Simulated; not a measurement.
# AlAs− (quartet): PBE, r2SCAN, PBE0, B3LYP, CAM-B3LYP, wB97M-V over vertical spin and charge gaps, aug-cc-pVDZ, part 2 of 3

Gaussian basis; aug-cc-pVDZ, all electrons in the functionals.

### 13 PBE0, charge -1, doublet

Contents of in.yaml:

```yaml
crystal:
  periodic: [false, false, false]
  atoms:
    - {symbol: Al, position_ang: [0.000000, 0.000000, 0.000000]}
    - {symbol: As, position_ang: [0.000000, 0.000000, 2.421000]}
basis:
  gaussian: {orbitals: aug-cc-pVDZ}
total_charge: -1
magnetization: {spin_polarized: true, initial_magnetization: 1}
hamiltonian: {xc: {name: PBE0}}
output: {forces: true, orbitals: {seedname: orbitals}}
```

Started as:

```
$ dft run in.yaml --threads 1 --pin off --events-out ev --progress --plain --max-ram 2393MiB
```

Output, cut to the lines that bear on the results:

```text
Functional definition: PBE0
  name "PBE0"
  cite "Adamo & Barone, J. Chem. Phys. 110, 6158 (1999) doi:10.1063/1.478522"
  cite "Perdew, Burke & Ernzerhof, Phys. Rev. Lett. 77, 3865 (1996) doi:10.1103/PhysRevLett.77.3865"
  parent pbe
[...]
699 factors; integrals over basis functions are off by at most 5.7e-4 eV
[...]
mean field -67427.29082361 eV, -2477.9072339085 hartree, gradient 1.5e-6 eV, S^2 0.758524; 10 other end points of the search recorded, 0 dependent functions left out
[...]
reference -67427.29085068 eV, -2477.9072349031 hartree; 24, 23 occupied and 39, 40 virtual orbitals, 699 factors
Total energy: -67427.29085068 eV, -2477.9072349031 hartree
Atom 0 at     0.000000     0.000000     0.000000 Å, force     0.000000    -0.000000     0.508544 eV/Å
Atom 1 at     0.000000     0.000000     2.421000 Å, force    -0.000000     0.000000    -0.508544 eV/Å
Dipole moment:    -0.000000     0.000000     0.378447 e Å
```

Run time: 38 s. Hardware: 1 thread of AMD EPYC, shared host.

From the report: ⟨S²⟩ of the determinant 0.759 (pure doublet: 0.75).

From charge -1, quartet: -139.9 kJ/mol.

### 14 PBE0, charge -1, sextet

Edit in.yaml of step 13 so:

```diff
@@ -8,3 +8,3 @@
 total_charge: -1
-magnetization: {spin_polarized: true, initial_magnetization: 1}
+magnetization: {spin_polarized: true, initial_magnetization: 5}
 hamiltonian: {xc: {name: PBE0}}
```

The command is unchanged.

Output, cut to the lines that bear on the results:

```text
Functional definition: PBE0
  name "PBE0"
  cite "Adamo & Barone, J. Chem. Phys. 110, 6158 (1999) doi:10.1063/1.478522"
  cite "Perdew, Burke & Ernzerhof, Phys. Rev. Lett. 77, 3865 (1996) doi:10.1103/PhysRevLett.77.3865"
  parent pbe
[...]
699 factors; integrals over basis functions are off by at most 5.7e-4 eV
[...]
mean field -67424.16324846 eV, -2477.7922976417 hartree, gradient 4.8e-5 eV, S^2 8.754334; 7 other end points of the search recorded, 0 dependent functions left out
[...]
reference -67424.16328132 eV, -2477.7922988493 hartree; 26, 21 occupied and 37, 42 virtual orbitals, 699 factors
Total energy: -67424.16328132 eV, -2477.7922988493 hartree
Atom 0 at     0.000000     0.000000     0.000000 Å, force     0.000000    -0.000000    -1.735960 eV/Å
Atom 1 at     0.000000     0.000000     2.421000 Å, force    -0.000000     0.000000     1.735960 eV/Å
Dipole moment:     0.000000     0.000000     1.594607 e Å
```

It took 15 s on 1 thread of AMD EPYC, shared host.

From the report: ⟨S²⟩ of the determinant 8.754 (pure sextet: 8.75).

From charge -1, quartet: +161.8 kJ/mol.

### 15 PBE0, charge 0, triplet

Edit in.yaml of step 14 so:

```diff
@@ -7,4 +7,3 @@
   gaussian: {orbitals: aug-cc-pVDZ}
-total_charge: -1
-magnetization: {spin_polarized: true, initial_magnetization: 5}
+magnetization: {spin_polarized: true, initial_magnetization: 2}
 hamiltonian: {xc: {name: PBE0}}
```

The command is unchanged.

Output, cut to the lines that bear on the results:

```text
Functional definition: PBE0
  name "PBE0"
  cite "Adamo & Barone, J. Chem. Phys. 110, 6158 (1999) doi:10.1063/1.478522"
  cite "Perdew, Burke & Ernzerhof, Phys. Rev. Lett. 77, 3865 (1996) doi:10.1103/PhysRevLett.77.3865"
  parent pbe
[...]
699 factors; integrals over basis functions are off by at most 5.7e-4 eV
[...]
mean field -67425.31980948 eV, -2477.8348004752 hartree, gradient 7.4e-8 eV, S^2 2.037166; 12 other end points of the search recorded, 0 dependent functions left out
[...]
reference -67425.31984112 eV, -2477.8348016381 hartree; 24, 22 occupied and 39, 41 virtual orbitals, 699 factors
Total energy: -67425.31984112 eV, -2477.8348016381 hartree
Atom 0 at     0.000000     0.000000     0.000000 Å, force     0.000000     0.000000    -0.667632 eV/Å
Atom 1 at     0.000000     0.000000     2.421000 Å, force    -0.000000    -0.000000     0.667632 eV/Å
Dipole moment:    -0.000000    -0.123673    -0.157172 e Å
```

Wall time 45 s (1 thread of AMD EPYC, shared host).

From the report: ⟨S²⟩ of the determinant 2.037 (pure triplet: 2.00).

From charge -1, quartet: +50.3 kJ/mol.

### 16 PBE0, charge 0, quintet

Contents of in.yaml:

```yaml
crystal:
  periodic: [false, false, false]
  atoms:
    - {symbol: Al, position_ang: [0.000000, 0.000000, 0.000000]}
    - {symbol: As, position_ang: [0.000000, 0.000000, 2.421000]}
basis:
  gaussian: {orbitals: aug-cc-pVDZ}
magnetization: {spin_polarized: true, initial_magnetization: 4}
hamiltonian: {xc: {name: PBE0}}
output: {orbitals: {seedname: orbitals}}
```

Same command.

Output, cut to the lines that bear on the results:

```text
Functional definition: PBE0
  name "PBE0"
  cite "Adamo & Barone, J. Chem. Phys. 110, 6158 (1999) doi:10.1063/1.478522"
  cite "Perdew, Burke & Ernzerhof, Phys. Rev. Lett. 77, 3865 (1996) doi:10.1103/PhysRevLett.77.3865"
  parent pbe
[...]
699 factors; integrals over basis functions are off by at most 5.7e-4 eV
[...]
mean field -67423.60191809 eV, -2477.7716691309 hartree, gradient 3.8e-5 eV, S^2 6.006913; 1 other end points of the search recorded, 0 dependent functions left out
reference -67423.60197018 eV, -2477.7716710451 hartree; 25, 21 occupied and 38, 42 virtual orbitals, 699 factors
Total energy: -67423.60197018 eV, -2477.7716710451 hartree
```

It took 8 s on 1 thread of AMD EPYC, shared host.

From the report: ⟨S²⟩ of the determinant 6.007 (pure quintet: 6.00).

From charge -1, quartet: +216.0 kJ/mol.

### 17 B3LYP, charge -1, quartet

Contents of in.yaml:

```yaml
crystal:
  periodic: [false, false, false]
  atoms:
    - {symbol: Al, position_ang: [0.000000, 0.000000, 0.000000]}
    - {symbol: As, position_ang: [0.000000, 0.000000, 2.421000]}
basis:
  gaussian: {orbitals: aug-cc-pVDZ}
total_charge: -1
magnetization: {spin_polarized: true, initial_magnetization: 3}
hamiltonian: {xc: {name: B3LYP}}
```

The command is unchanged.

Output, cut to the lines that bear on the results:

```text
Functional definition: B3LYP
  name "B3LYP"
  cite "Stephens, Devlin, Chabalowski & Frisch, J. Phys. Chem. 98, 11623 (1994) doi:10.1021/j100096a001"
  cite "Becke, Phys. Rev. A 38, 3098 (1988) doi:10.1103/PhysRevA.38.3098"
  cite "Lee, Yang & Parr, Phys. Rev. B 37, 785 (1988) doi:10.1103/PhysRevB.37.785"
  cite "Vosko, Wilk & Nusair, Can. J. Phys. 58, 1200 (1980) doi:10.1139/p80-159"
[...]
699 factors; integrals over basis functions are off by at most 5.7e-4 eV
[...]
mean field -67437.90249055 eV, -2478.2972054754 hartree, gradient 6.2e-6 eV, S^2 3.758666; 16 other end points of the search recorded, 0 dependent functions left out
reference -67437.90266599 eV, -2478.2972119229 hartree; 25, 22 occupied and 38, 41 virtual orbitals, 699 factors
Total energy: -67437.90266599 eV, -2478.2972119229 hartree
```

Run time: 54 s. Hardware: 1 thread of AMD EPYC, shared host.

From the report: ⟨S²⟩ of the determinant 3.759 (pure quartet: 3.75).

### 18 B3LYP, charge -1, doublet

Edit in.yaml of step 17 so:

```diff
@@ -8,3 +8,3 @@
 total_charge: -1
-magnetization: {spin_polarized: true, initial_magnetization: 3}
+magnetization: {spin_polarized: true, initial_magnetization: 1}
 hamiltonian: {xc: {name: B3LYP}}
```

Same command.

Output, cut to the lines that bear on the results:

```text
Functional definition: B3LYP
  name "B3LYP"
  cite "Stephens, Devlin, Chabalowski & Frisch, J. Phys. Chem. 98, 11623 (1994) doi:10.1021/j100096a001"
  cite "Becke, Phys. Rev. A 38, 3098 (1988) doi:10.1103/PhysRevA.38.3098"
  cite "Lee, Yang & Parr, Phys. Rev. B 37, 785 (1988) doi:10.1103/PhysRevB.37.785"
  cite "Vosko, Wilk & Nusair, Can. J. Phys. 58, 1200 (1980) doi:10.1139/p80-159"
[...]
699 factors; integrals over basis functions are off by at most 5.7e-4 eV
[...]
mean field -67439.50080310 eV, -2478.3559423785 hartree, gradient 2.8e-6 eV, S^2 0.755431; 10 other end points of the search recorded, 0 dependent functions left out
reference -67439.50097375 eV, -2478.3559486497 hartree; 24, 23 occupied and 39, 40 virtual orbitals, 699 factors
Total energy: -67439.50097375 eV, -2478.3559486497 hartree
```

It took 27 s on 1 thread of AMD EPYC, shared host.

From the report: ⟨S²⟩ of the determinant 0.755 (pure doublet: 0.75).

From charge -1, quartet: -154.2 kJ/mol.

### 19 B3LYP, charge -1, sextet

Edit in.yaml of step 18 so:

```diff
@@ -8,3 +8,3 @@
 total_charge: -1
-magnetization: {spin_polarized: true, initial_magnetization: 1}
+magnetization: {spin_polarized: true, initial_magnetization: 5}
 hamiltonian: {xc: {name: B3LYP}}
```

The command is unchanged.

Output, cut to the lines that bear on the results:

```text
Functional definition: B3LYP
  name "B3LYP"
  cite "Stephens, Devlin, Chabalowski & Frisch, J. Phys. Chem. 98, 11623 (1994) doi:10.1021/j100096a001"
  cite "Becke, Phys. Rev. A 38, 3098 (1988) doi:10.1103/PhysRevA.38.3098"
  cite "Lee, Yang & Parr, Phys. Rev. B 37, 785 (1988) doi:10.1103/PhysRevB.37.785"
  cite "Vosko, Wilk & Nusair, Can. J. Phys. 58, 1200 (1980) doi:10.1139/p80-159"
[...]
699 factors; integrals over basis functions are off by at most 5.7e-4 eV
[...]
mean field -67435.94343165 eV, -2478.2252113889 hartree, gradient 3.1e-5 eV, S^2 8.753049; 6 other end points of the search recorded, 0 dependent functions left out
reference -67435.94359744 eV, -2478.2252174818 hartree; 26, 21 occupied and 37, 42 virtual orbitals, 699 factors
Total energy: -67435.94359744 eV, -2478.2252174818 hartree
```

Wall time 14 s (1 thread of AMD EPYC, shared host).

From the report: ⟨S²⟩ of the determinant 8.753 (pure sextet: 8.75).

From charge -1, quartet: +189.0 kJ/mol.

### 20 B3LYP, charge 0, triplet

Edit in.yaml of step 19 so:

```diff
@@ -7,4 +7,3 @@
   gaussian: {orbitals: aug-cc-pVDZ}
-total_charge: -1
-magnetization: {spin_polarized: true, initial_magnetization: 5}
+magnetization: {spin_polarized: true, initial_magnetization: 2}
 hamiltonian: {xc: {name: B3LYP}}
```

The command is unchanged.

Output, cut to the lines that bear on the results:

```text
Functional definition: B3LYP
  name "B3LYP"
  cite "Stephens, Devlin, Chabalowski & Frisch, J. Phys. Chem. 98, 11623 (1994) doi:10.1021/j100096a001"
  cite "Becke, Phys. Rev. A 38, 3098 (1988) doi:10.1103/PhysRevA.38.3098"
  cite "Lee, Yang & Parr, Phys. Rev. B 37, 785 (1988) doi:10.1103/PhysRevB.37.785"
  cite "Vosko, Wilk & Nusair, Can. J. Phys. 58, 1200 (1980) doi:10.1139/p80-159"
[...]
699 factors; integrals over basis functions are off by at most 5.7e-4 eV
[...]
mean field -67437.47738260 eV, -2478.2815830467 hartree, gradient 6.7e-6 eV, S^2 2.025603; 9 other end points of the search recorded, 0 dependent functions left out
reference -67437.47757529 eV, -2478.2815901280 hartree; 24, 22 occupied and 39, 41 virtual orbitals, 699 factors
Total energy: -67437.47757529 eV, -2478.2815901280 hartree
```

Wall time 48 s (1 thread of AMD EPYC, shared host).

From the report: ⟨S²⟩ of the determinant 2.026 (pure triplet: 2.00).

From charge -1, quartet: +41.0 kJ/mol.

### 21 B3LYP, charge 0, quintet

Edit in.yaml of step 20 so:

```diff
@@ -7,3 +7,3 @@
   gaussian: {orbitals: aug-cc-pVDZ}
-magnetization: {spin_polarized: true, initial_magnetization: 2}
+magnetization: {spin_polarized: true, initial_magnetization: 4}
 hamiltonian: {xc: {name: B3LYP}}
```

Launched as before.

Output, cut to the lines that bear on the results:

```text
Functional definition: B3LYP
  name "B3LYP"
  cite "Stephens, Devlin, Chabalowski & Frisch, J. Phys. Chem. 98, 11623 (1994) doi:10.1021/j100096a001"
  cite "Becke, Phys. Rev. A 38, 3098 (1988) doi:10.1103/PhysRevA.38.3098"
  cite "Lee, Yang & Parr, Phys. Rev. B 37, 785 (1988) doi:10.1103/PhysRevB.37.785"
  cite "Vosko, Wilk & Nusair, Can. J. Phys. 58, 1200 (1980) doi:10.1139/p80-159"
[...]
699 factors; integrals over basis functions are off by at most 5.7e-4 eV
[...]
mean field -67435.52558391 eV, -2478.2098557678 hartree, gradient 2.1e-5 eV, S^2 6.004952; 1 other end points of the search recorded, 0 dependent functions left out
reference -67435.52581577 eV, -2478.2098642886 hartree; 25, 21 occupied and 38, 42 virtual orbitals, 699 factors
Total energy: -67435.52581577 eV, -2478.2098642886 hartree
```

Run time: 9 s. Hardware: 1 thread of AMD EPYC, shared host.

From the report: ⟨S²⟩ of the determinant 6.005 (pure quintet: 6.00).

From charge -1, quartet: +229.3 kJ/mol.

### 22 CAM-B3LYP, charge -1, quartet

Edit in.yaml of step 21 so:

```diff
@@ -7,3 +7,4 @@
   gaussian: {orbitals: aug-cc-pVDZ}
-magnetization: {spin_polarized: true, initial_magnetization: 4}
-hamiltonian: {xc: {name: B3LYP}}
+total_charge: -1
+magnetization: {spin_polarized: true, initial_magnetization: 3}
+hamiltonian: {xc: {name: CAM-B3LYP}}
```

Same command.

Output, cut to the lines that bear on the results:

```text
Functional definition: CAM-B3LYP
  name "CAM-B3LYP"
  cite "Yanai, Tew & Handy, Chem. Phys. Lett. 393, 51 (2004) doi:10.1016/j.cplett.2004.06.011"
  cite "Iikura, Tsuneda, Yanai & Hirao, J. Chem. Phys. 115, 3540 (2001) doi:10.1063/1.1383587"
  cite "Becke, Phys. Rev. A 38, 3098 (1988) doi:10.1103/PhysRevA.38.3098"
  cite "Lee, Yang & Parr, Phys. Rev. B 37, 785 (1988) doi:10.1103/PhysRevB.37.785"
[...]
699 factors; integrals over basis functions are off by at most 5.7e-4 eV
283 factors; integrals over basis functions are off by at most 1.4e-5 eV
[...]
mean field -67439.41903537 eV, -2478.3529374698 hartree, gradient 7.9e-6 eV, S^2 3.763897; 4 other end points of the search recorded, 0 dependent functions left out
reference -67439.41912026 eV, -2478.3529405896 hartree; 25, 22 occupied and 38, 41 virtual orbitals, 699 factors
Total energy: -67439.41912026 eV, -2478.3529405896 hartree
```

It took 15 s on 1 thread of AMD EPYC, shared host.

From the report: ⟨S²⟩ of the determinant 3.764 (pure quartet: 3.75).

### 23 CAM-B3LYP, charge 0, triplet

Edit in.yaml of step 22 so:

```diff
@@ -7,4 +7,3 @@
   gaussian: {orbitals: aug-cc-pVDZ}
-total_charge: -1
-magnetization: {spin_polarized: true, initial_magnetization: 3}
+magnetization: {spin_polarized: true, initial_magnetization: 2}
 hamiltonian: {xc: {name: CAM-B3LYP}}
```

The command is unchanged.

Output, cut to the lines that bear on the results:

```text
Functional definition: CAM-B3LYP
  name "CAM-B3LYP"
  cite "Yanai, Tew & Handy, Chem. Phys. Lett. 393, 51 (2004) doi:10.1016/j.cplett.2004.06.011"
  cite "Iikura, Tsuneda, Yanai & Hirao, J. Chem. Phys. 115, 3540 (2001) doi:10.1063/1.1383587"
  cite "Becke, Phys. Rev. A 38, 3098 (1988) doi:10.1103/PhysRevA.38.3098"
  cite "Lee, Yang & Parr, Phys. Rev. B 37, 785 (1988) doi:10.1103/PhysRevB.37.785"
[...]
699 factors; integrals over basis functions are off by at most 5.7e-4 eV
283 factors; integrals over basis functions are off by at most 1.4e-5 eV
[...]
mean field -67439.10665504 eV, -2478.3414577045 hartree, gradient 3.0e-6 eV, S^2 2.003910; 3 other end points of the search recorded, 0 dependent functions left out
reference -67439.10674927 eV, -2478.3414611674 hartree; 24, 22 occupied and 39, 41 virtual orbitals, 699 factors
Total energy: -67439.10674927 eV, -2478.3414611674 hartree
```

It took 28 s on 1 thread of AMD EPYC, shared host.

From the report: ⟨S²⟩ of the determinant 2.004 (pure triplet: 2.00).

From charge -1, quartet: +30.1 kJ/mol.

(Continued in part 3 of 3.)
